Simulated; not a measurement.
**ZnS: a listed cell, distorted in several ways**

A set of self-consistent runs on ZnS under random distortions, further strains and shifts, distortions that keep the symmetry, to map its energy surface near the listed cell.

Program: an electronic-structure code. Level of theory: DFT PBEsol, scalar-relativistic, plane waves, PAW. These are calculated values, not measurements.

1 further run of the same task is left out (set aside as unsound or not needed).

## (1) Starting point

The structure is hexagonal, space group P6_3mc (No. 186). Conventional cell: a = 3.811 Å, b = 3.811 Å, c = 6.234 Å, α = 90.00°, β = 90.00°, γ = 120.00°. Zn (site symmetry 3m) is surrounded by 4 S at 2.31 to 2.40 Å. S (site symmetry 3m) is surrounded by 4 Zn at 2.31 to 2.40 Å.

As a file:

```
CELL_PARAMETERS angstrom
3.81100 0.00000 0.00000
-1.90550 3.30042 0.00000
0.00000 0.00000 6.23400
ATOMIC_POSITIONS crystal
Zn 0.33333 0.66667 0.00000
Zn 0.66667 0.33333 0.50000
S 0.33333 0.66667 0.38500
S 0.66667 0.33333 0.88500
```

The structure comes from the Crystallography Open Database.

## (2) Random moves and strain, cell strained

Against the listed cell: strain xx, yy, zz, yz, xz, xy = -5.8, -2.0, -4.1, -0.4, -0.8, -0.7 %; atoms moved by 0.06 Å root mean square, at most 0.07 Å.

File input.yaml:

```yaml
crystal:
  lattice:
    - [3.5884364528, -0.0274010812, -0.0295352406]
    - [-1.8179482588, 3.249467037, 0.0017969628]
    - [-0.0483135, -0.02449962, 5.97971514]
  atoms:
    - { symbol: Zn, position: [0.3136121895, 0.6642487939, -0.0008646134] }
    - { symbol: Zn, position: [0.6795922441, 0.3402445712, 0.5004956689] }
    - { symbol: S, position: [0.3491969756, 0.6812435916, 0.3838145653] }
    - { symbol: S, position: [0.6575970759, 0.3142600134, 0.8865543792] }
basis:
  ecutwfc: 420
kpoints:
  mp_grid: { grid: [9, 9, 6] }
hamiltonian:
  xc: pbesol
scf:
  occupations: { method: gaussian, width: 0.02 }
output:
  forces: true
  stress: true
  eigenvalues: true
```

Command:

```bash
dft run input.yaml --threads 1 --pin off --max-ram 1331MiB --backend cpu --events-out ev --progress --plain --runs-dir out
```

What it wrote, cut to the lines that bear on the results:

```text
Warning: RAYON_NUM_THREADS=1 ignored (pool sized by the plan → 1); use --threads N
[...]
Pseudopotentials: kind: paw
Pseudopotential: Zn, paw, valence charge 12, recommended cutoff 420 eV (normal), Zn.paw
Pseudopotential: S, paw, valence charge 6, recommended cutoff 420 eV (normal), S.paw
Functional definition: PBEsol
[...]
Crystal: 4 atoms, lattice volume = 69.423 Å³
Basis set: ecut = 420 eV, 1347 PW (Γ), exchange–correlation on 48×50×80 points (8 copies of the dense FFT grid, shifted against one another)
Bands: 22, of which v1, the nominal top of the filled ones, is band 18 counted from 1 (17 counted from 0)
Symmetry: 1 space group operations
Space group: P1 (ITA 1), of the structure as read, at distance tolerance 4.1e-5 Å
k-points: 244 of 486 (time reversal used)
[...]
SCF iter   1: F=—  HF=-8334.571296 eV  |F-HF|=—  |Δ(HF+E_count)|=         —  Δρ=5.83e-3  dr2=2.20e-2  ethr=1.77e-3  ⟨swp⟩=6.5  Hψ=27178  notcnv=0
[...]
SCF iter   8: F=-8334.564011 eV  HF=-8334.564011 eV  |F-HF|=5.13e-8  |Δ(HF+E_count)|=   2.09e-7  Δρ=7.07e-6  dr2=3.24e-8  ethr=2.78e-10  ⟨swp⟩=3.0  Hψ=24205  notcnv=0
[...]
SCF converged after 8 iterations
Free energy (F): -8334.564011 eV
[...]
E sigma→0 (E₀):  -8334.564011 eV
Fermi energy:    8.848614 eV
[...]
--- Forces (eV/Å), atoms counted from 1 ---
  atom   1  Zn     0.91550503     0.05301825     0.56043006
  atom   2  Zn    -0.07391902    -0.11010958     0.47178795
  atom   3  S      0.06941860     0.07837420    -0.36489196
  atom   4  S     -0.91100546    -0.02128274    -0.66731091
[...]
--- Stress (GPa, compression-positive) ---
       13.284381       2.828971       1.581923
        2.828971      10.643175       0.184783
        1.581923       0.184783       7.721467
  P = ⅓ Tr σ = 10.5497 GPa (105.497 kbar)
--- Band table (eV; the first three rows and the last of 244) ---
  k-point 0: bands = ["-6.6821", "-5.4924", "0.4097", "0.5025", "0.5420", "0.5832", "0.5924", "1.0824", "1.1063", "1.1843", "1.2109", "1.2381", "1.5919", "6.2262", "6.6034", "7.3522", "7.4532", "7.5713", "10.1259", "10.4835", "13.2374", "13.8606"]
[...]
```

Wall time 64 s (1 thread of an x86-64 CPU, shared host); peak memory 0.63 GiB.

Sizes of the forces (eV/Å): Zn1 1.07, Zn2 0.49, S3 0.38, S4 1.13.

## (3) A change within the space group

The change: strain xx, yy, zz, yz, xz, xy = -3.3, -3.3, +2.7, +0.0, +0.0, +0.0 %; atoms moved by 0.25 Å root mean square, at most 0.25 Å.

File input.yaml:

```yaml
crystal:
  lattice:
    - [3.6868745513, 0.0, 0.0]
    - [-1.8434372756, 3.1929270219, 0.0]
    - [0.0, 0.0, 6.40499862]
  atoms:
    - { symbol: Zn, position: [0.3333333333, 0.6666666667, 0.0401026628] }
    - { symbol: Zn, position: [0.6666666667, 0.3333333333, 0.5401026628] }
    - { symbol: S, position: [0.3333333333, 0.6666666667, 0.3448973372] }
    - { symbol: S, position: [0.6666666667, 0.3333333333, 0.8448973372] }
basis:
  ecutwfc: 420
kpoints:
  mp_grid: { grid: [9, 9, 6] }
hamiltonian:
  xc: pbesol
scf:
  occupations: { method: gaussian, width: 0.02 }
output:
  forces: true
  stress: true
  eigenvalues: true
  populations: true
```

Command:

```bash
dft run input.yaml --threads 1 --pin off --max-ram 1331MiB --backend cpu --events-out ev --progress --plain --runs-dir out
```

What it wrote, cut to the lines that bear on the results:

```text
Warning: RAYON_NUM_THREADS=1 ignored (pool sized by the plan → 1); use --threads N
[...]
[... 4 set-up lines as earlier in the session ...]
[...]
Crystal: 4 atoms, lattice volume = 75.399 Å³
Basis set: ecut = 420 eV, 1485 PW (Γ), exchange–correlation on 50×50×90 points (8 copies of the dense FFT grid, shifted against one another)
Bands: 22, of which v1, the nominal top of the filled ones, is band 18 counted from 1 (17 counted from 0)
Symmetry: 12 space group operations
Space group: P63mc (ITA 186), of the structure as read, at distance tolerance 4.2e-5 Å
k-points: 48 of 486 (time reversal used)
[...]
SCF iter   7: F=-8333.236372 eV  HF=-8333.236372 eV  |F-HF|=3.39e-8  |Δ(HF+E_count)|=   8.19e-7  Δρ=5.26e-6  dr2=1.98e-8  ethr=2.78e-10  ⟨swp⟩=5.2  Hψ=4747  notcnv=0
[...]
SCF converged after 7 iterations
Free energy (F): -8333.236372 eV
[...]
E sigma→0 (E₀):  -8333.236372 eV
Fermi energy:    7.498311 eV
[...]
--- Forces (eV/Å), atoms counted from 1 ---
  atom   1  Zn     0.00000000    -0.00000000    -5.44488735
  atom   2  Zn    -0.00000000     0.00000000    -5.44488735
  atom   3  S      0.00000000    -0.00000000     5.44489936
  atom   4  S     -0.00000000     0.00000000     5.44489936
[...]
--- Stress (GPa, compression-positive) ---
       -1.909476       0.000000       0.000000
        0.000000      -1.909476       0.000000
        0.000000       0.000000      29.001174
  P = ⅓ Tr σ = 8.3941 GPa (83.941 kbar)
--- Band table (eV; the first three rows and the last of 48) ---
[... band rows left out ...]
[...]
--- Löwdin populations: 4 sites ---
  site symbol       q [e]
     0     Zn     10.7098
     1     Zn     10.7098
     2      S      7.0810
     3      S      7.0810
  spilling = 0.011620 (of n_electrons = 36.000000)
```

It took 16 s on 1 thread of an x86-64 CPU, shared host; peak memory 0.35 GiB.

Per atom:

| atom | Löwdin electrons |
| --- | --- |
| Zn1 | 10.71 |
| Zn2 | 10.71 |
| S3 | 7.08 |
| S4 | 7.08 |

The Löwdin counts miss 0.42 of the 36 electrons, which the atomic orbitals do not span, so they are no charges.

## (4) Changing settings: xc revpbe, eigensolver.kind davidson, ecutwfc left out

Edit input.yaml of step 3 so:

```diff
@@ -10,4 +10,2 @@
     - { symbol: S, position: [0.6666666667, 0.3333333333, 0.8448973372] }
-basis:
-  ecutwfc: 420
 kpoints:
@@ -15,9 +13,9 @@
 hamiltonian:
-  xc: pbesol
+  xc: revpbe
 scf:
   occupations: { method: gaussian, width: 0.02 }
+  eigensolver: { kind: davidson }
 output:
   forces: true
+  eigenvalues: true
   stress: true
-  eigenvalues: true
-  populations: true
```

Command:

```bash
dft run input.yaml --threads 1 --pin off --max-ram 1331MiB --backend cpu --events-out ev --progress --plain --runs-dir out
```

What it wrote, cut to the lines that bear on the results:

```text
Warning: RAYON_NUM_THREADS=1 ignored (pool sized by the plan → 1); use --threads N
[...]
[... 3 set-up lines as earlier in the session ...]
Functional definition: revPBE
[...]
Crystal: 4 atoms, lattice volume = 75.399 Å³
Basis set: ecut = 420 eV, 1485 PW (Γ), exchange–correlation on 50×50×90 points (8 copies of the dense FFT grid, shifted against one another)
Bands: 22, of which v1, the nominal top of the filled ones, is band 18 counted from 1 (17 counted from 0)
[... 2 set-up lines as earlier in the session ...]
k-points: 48 of 486 (time reversal used)
[...]
SCF iter   7: F=-8456.339848 eV  HF=-8456.339848 eV  |F-HF|=4.31e-10  |Δ(HF+E_count)|=   2.90e-7  Δρ=2.67e-6  dr2=4.42e-9  ethr=4.04e-10  ⟨swp⟩=4.0  Hψ=2898  notcnv=0
[...]
SCF converged after 7 iterations
Free energy (F): -8456.339848 eV
[...]
E sigma→0 (E₀):  -8456.339848 eV
Fermi energy:    7.795446 eV
[...]
--- Forces (eV/Å), atoms counted from 1 ---
  atom   1  Zn     0.00000000    -0.00000000    -5.63155412
  atom   2  Zn    -0.00000000     0.00000000    -5.63155412
  atom   3  S      0.00000000    -0.00000000     5.63156213
  atom   4  S      0.00000000     0.00000000     5.63156213
[...]
--- Stress (GPa, compression-positive) ---
        3.115819       0.000000       0.000000
        0.000000       3.115819      -0.000000
        0.000000       0.000000      36.717198
  P = ⅓ Tr σ = 14.3163 GPa (143.163 kbar)
--- Band table (eV; the first three rows and the last of 48) ---
  k-point 0: bands = ["-7.1303", "-6.1019", "-0.6928", "-0.3759", "-0.2193", "-0.2193", "0.0669", "0.0669", "0.1120", "0.1120", "0.1514", "0.1514", "0.5013", "5.5180", "5.5992", "5.5992", "6.7679", "6.7679", "8.8228", "10.9282", "13.2170"]
[...]
```

It took 22 s on 1 thread of an x86-64 CPU, shared host; peak memory 0.34 GiB.

| run | ending | energy change | pressure (GPa) | gap (eV) | force (eV/Å) | cycles | time |
| --- | --- | --- | --- | --- | --- | --- | --- |
| step 3 | converged | - | 8.4 | 1.80 | 5.44 | 7 | 16 s |
| variant | converged | not comparable | 14.3 | 2.05 | 5.63 | 7 | 22 s |

A change of functional puts the total energy on another scale; the pressure goes from 8.4 to 14.3 GPa, the gap on the mesh goes from 1.80 to 2.05 eV and the largest force goes from 5.44 to 5.63 eV/Å. At this fixed cell a higher pressure means that this functional prefers a larger volume than the reference.

## (5) A change within the space group

Against the listed cell: strain xx, yy, zz, yz, xz, xy = +3.2, +3.2, +4.7, +0.0, +0.0, +0.0 %; atoms moved by 0.06 Å root mean square, at most 0.06 Å.

File input.yaml:

```yaml
crystal:
  lattice:
    - [3.9311214632, 0.0, 0.0]
    - [-1.9655607316, 3.4044510524, 0.0]
    - [0.0, 0.0, 6.52400568]
  atoms:
    - { symbol: Zn, position: [0.3333333333, 0.6666666667, -0.0096246391] }
    - { symbol: Zn, position: [0.6666666667, 0.3333333333, 0.4903753609] }
    - { symbol: S, position: [0.3333333333, 0.6666666667, 0.3946246391] }
    - { symbol: S, position: [0.6666666667, 0.3333333333, 0.8946246391] }
basis:
  ecutwfc: 420
kpoints:
  mp_grid: { grid: [9, 9, 6] }
hamiltonian:
  xc: pbesol
scf:
  occupations: { method: gaussian, width: 0.02 }
output:
  forces: true
  stress: true
  eigenvalues: true
  populations: true
```

Command:

```bash
dft run input.yaml --threads 1 --pin off --max-ram 1331MiB --backend cpu --events-out ev --progress --plain --runs-dir out
```

What it wrote, cut to the lines that bear on the results:

```text
Warning: RAYON_NUM_THREADS=1 ignored (pool sized by the plan → 1); use --threads N
[...]
[... 4 set-up lines as earlier in the session ...]
[...]
Crystal: 4 atoms, lattice volume = 87.313 Å³
Basis set: ecut = 420 eV, 1761 PW (Γ), exchange–correlation on 54×54×90 points (8 copies of the dense FFT grid, shifted against one another)
Bands: 22, of which v1, the nominal top of the filled ones, is band 18 counted from 1 (17 counted from 0)
[... 1 set-up line as earlier in the session ...]
Space group: P63mc (ITA 186), of the structure as read, at distance tolerance 4.4e-5 Å
k-points: 48 of 486 (time reversal used)
[...]
SCF iter   7: F=-8334.495640 eV  HF=-8334.495640 eV  |F-HF|=1.36e-7  |Δ(HF+E_count)|=   2.45e-6  Δρ=7.71e-6  dr2=6.62e-8  ethr=2.78e-10  ⟨swp⟩=3.7  Hψ=5070  notcnv=0
[...]
SCF converged after 7 iterations
Free energy (F): -8334.495640 eV
[...]
E sigma→0 (E₀):  -8334.495640 eV
Fermi energy:    5.319099 eV
[...]
--- Forces (eV/Å), atoms counted from 1 ---
  atom   1  Zn     0.00000000     0.00000000     0.42568899
  atom   2  Zn     0.00000000    -0.00000000     0.42568899
  atom   3  S     -0.00000000     0.00000000    -0.42566449
  atom   4  S     -0.00000000    -0.00000000    -0.42566449
[...]
--- Stress (GPa, compression-positive) ---
       -5.963185       0.000000      -0.000000
        0.000000      -5.963185      -0.000000
       -0.000000      -0.000000      -7.633386
  P = ⅓ Tr σ = -6.5199 GPa (-65.199 kbar)
--- Band table (eV; the first three rows and the last of 48) ---
[... band rows left out ...]
[...]
--- Löwdin populations: 4 sites ---
  site symbol       q [e]
     0     Zn     10.7531
     1     Zn     10.7531
     2      S      7.0539
     3      S      7.0539
  spilling = 0.010719 (of n_electrons = 36.000000)
```

Wall time 20 s (1 thread of an x86-64 CPU, shared host); peak memory 0.36 GiB.

By site:

| atom | Löwdin electrons |
| --- | --- |
| Zn1 | 10.75 |
| Zn2 | 10.75 |
| S3 | 7.05 |
| S4 | 7.05 |

The Löwdin counts miss 0.39 of the 36 electrons, which the atomic orbitals do not span, so they are no charges.

[end of part 1 of 2]
